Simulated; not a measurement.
**LiAg3 (I4/mmm): convergence test of the k-point mesh in Python**

How fine a k-point mesh does LiAg3 (I4/mmm) need? Aim: a convergence test of the k-point mesh, for LiAg3 (I4/mmm), run from a script.

All numbers are computed with the Python package of the program. Level of theory: DFT LDA, plane waves, PAW.

### 1 The structure

It takes space group I4/mmm (No. 139, tetragonal). Conventional cell: a = 4.044 Å, b = 4.044 Å, c = 8.101 Å, α = 90.00°, β = 90.00°, γ = 90.00°. Li (site symmetry 4/mmm) has 12 Ag at 2.86 Å as nearest neighbours. Around Ag (site symmetry -4m2) lie 8 Ag at 2.86 Å and 4 Li at 2.86 Å. Ag (site symmetry 4/mmm) has 4 Li at 2.86 Å and 8 Ag at 2.86 Å as nearest neighbours.

No structure file is read: the coordinates are typed or built in the script.

### 2 Script

The input, kconv_liag3.py:

```python
import warnings

import dft as az

warnings.simplefilter("ignore", az.DeckWarning)

cell = (
    az.Lattice.from_parameters(4.04384, 4.04384, 8.10061, alpha=90, beta=90, gamma=90)
    .space_group(139, hermann_mauguin="I4/mmm")
    .atom("Li", (0.0, 0.0, 0.0))
    .atom("Ag", (0.0, 0.5, 0.25))
    .atom("Ag", (0.5, 0.5, 0.0))
    .primitive()
)

calculation = cell.calculation()
calculation = calculation.basis(420)
calculation = calculation.functional("LDA").occupations("fermi_dirac", width=0.1)
calculation = calculation.forces().stress()

rows = []
for value in [(3, 3, 3), (4, 4, 4), (5, 5, 5), (6, 6, 6), (8, 8, 8), (10, 10, 10)]:
    r = calculation.kpoints(*value).run(threads=1).report
    rows.append((value, r["free_energy_ev"] / len(r["lattice"]["sites"]), r["n_iterations"], sum(r["stress_gpa"][i][i] for i in range(3)) / 3, max(abs(f) for row in r["forces_ev_ang"] for f in row), r["n_kpoints"]))

print("        mesh   F/atom (eV)    iterations       P (GPa)  max component (eV/A)      k-points")
for row in rows:
    print(f"{str(row[0]):>12s}  {row[1]:12.5f}  {row[2]:12d}  {row[3]:12.3f}  {row[4]:20.4f}  {row[5]:12d}")

for row in rows[:-1]:
    shift = 1000 * (row[1] - rows[-1][1])
    print(f"{row[0]}: {shift:+.2f} meV/atom" + ("  (within 2 meV)" if abs(shift) < 2 else ""))
```

### 3 The calls as engine input

The package turns the script's settings into the engine's input (first run):

```yaml
crystal:
  lattice:
    a: 4.04384
    b: 4.04384
    c: 8.10061
    alpha: 90.0
    beta: 90.0
    gamma: 90.0
  space_group: 139
  setting:
    hermann_mauguin: I4/mmm
  atoms:
    - { symbol: Li, position: [0.0, 0.0, 0.0] }
    - { symbol: Ag, position: [0.0, 0.5, 0.25] }
    - { symbol: Ag, position: [0.5, 0.5, 0.0] }
  reduce_to_primitive: true
basis:
  ecutwfc: 420.0
kpoints:
  mp_grid:
    grid: [3, 3, 3]
hamiltonian:
  xc: lda
scf:
  occupations:
    method: fermi_dirac
    width: 0.1
output:
  forces: true
  stress: true
```

### 4 Launch

On the command line:

```console
$ python kconv_liag3.py
```

Output:

```text
        mesh   F/atom (eV)    iterations       P (GPa)  max component (eV/A)      k-points
   (3, 3, 3)   -5644.10994             6        -5.591                0.0000             6
   (4, 4, 4)   -5644.16030             6        -6.646                0.0000            13
   (5, 5, 5)   -5644.15663             8        -5.983                0.0000            18
   (6, 6, 6)   -5644.16001             8        -6.255                0.0000            30
   (8, 8, 8)   -5644.15687             8        -6.326                0.0000            59
(10, 10, 10)   -5644.15629             8        -6.321                0.0000           102
(3, 3, 3): +46.35 meV/atom
(4, 4, 4): -4.01 meV/atom
(5, 5, 5): -0.34 meV/atom  (within 2 meV)
(6, 6, 6): -3.72 meV/atom
(8, 8, 8): -0.58 meV/atom  (within 2 meV)
```

It took 24 s on 1 thread of Arm Neoverse V2, shared host; peak memory 0.49 GiB.

### 5 Inputs of later runs

The engine's inputs for some of the other runs:

Run 2, against run 1:

```diff
@@ -21 +21 @@
-    grid: [3, 3, 3]
+    grid: [4, 4, 4]
```

Run 5, against run 1:

```diff
@@ -21 +21 @@
-    grid: [3, 3, 3]
+    grid: [8, 8, 8]
```

Run 6, against run 1:

```diff
@@ -21 +21 @@
-    grid: [3, 3, 3]
+    grid: [10, 10, 10]
```

### 6 Run by run

One row for each of the 6 runs:

| run | k mesh | energy from run 6 (meV/atom) | pressure (GPa) | SCF cycles | CPU time (s) |
| --- | --- | --- | --- | --- | --- |
| 1 | [3, 3, 3] | 46.35 | -5.59 | 6 | 0.77 |
| 2 | [4, 4, 4] | -4.01 | -6.65 | 6 | 1.2 |
| 3 | [5, 5, 5] | -0.34 | -5.98 | 8 | 1.9 |
| 4 | [6, 6, 6] | -3.72 | -6.25 | 8 | 3 |
| 5 | [8, 8, 8] | -0.58 | -6.33 | 8 | 5.8 |
| 6 | [10, 10, 10] | 0.00 | -6.32 | 8 | 10 |

Energies are free energies F = E - TS of the smeared occupations. 

### 7 Results

| quantity | value |
| --- | --- |
| runs compared | 6 |
| last run but one, from the last | -0.58 meV/atom |
| within 5 meV/atom of the last run from | [4, 4, 4] |

In words: From 8×8×8 on it stays within 2 meV an atom of the value at 10×10×10; the first row (3×3×3) is off by 46.4 meV and the last but one by 0.58 meV. That rests on few rows after larger swings, so the series isn't shown to be converged. This holds for F at a smearing of 0.1 eV; a narrower one needs a denser mesh. It goes up and down, since the sum over k-points isn't variational. The pressure moves from -5.59 to -6.32 GPa. Forces vanish by symmetry here and test nothing. Pressure is positive in compression. A row within the bound is followed by one outside it, so the series isn't shown to be converged. At these settings the cell as given stands under about -6 GPa, so it isn't at this functional's equilibrium volume. This cell is a computed structure, which may not be the phase found in nature. Shifts are counted from the finest mesh, which is itself no proven limit.
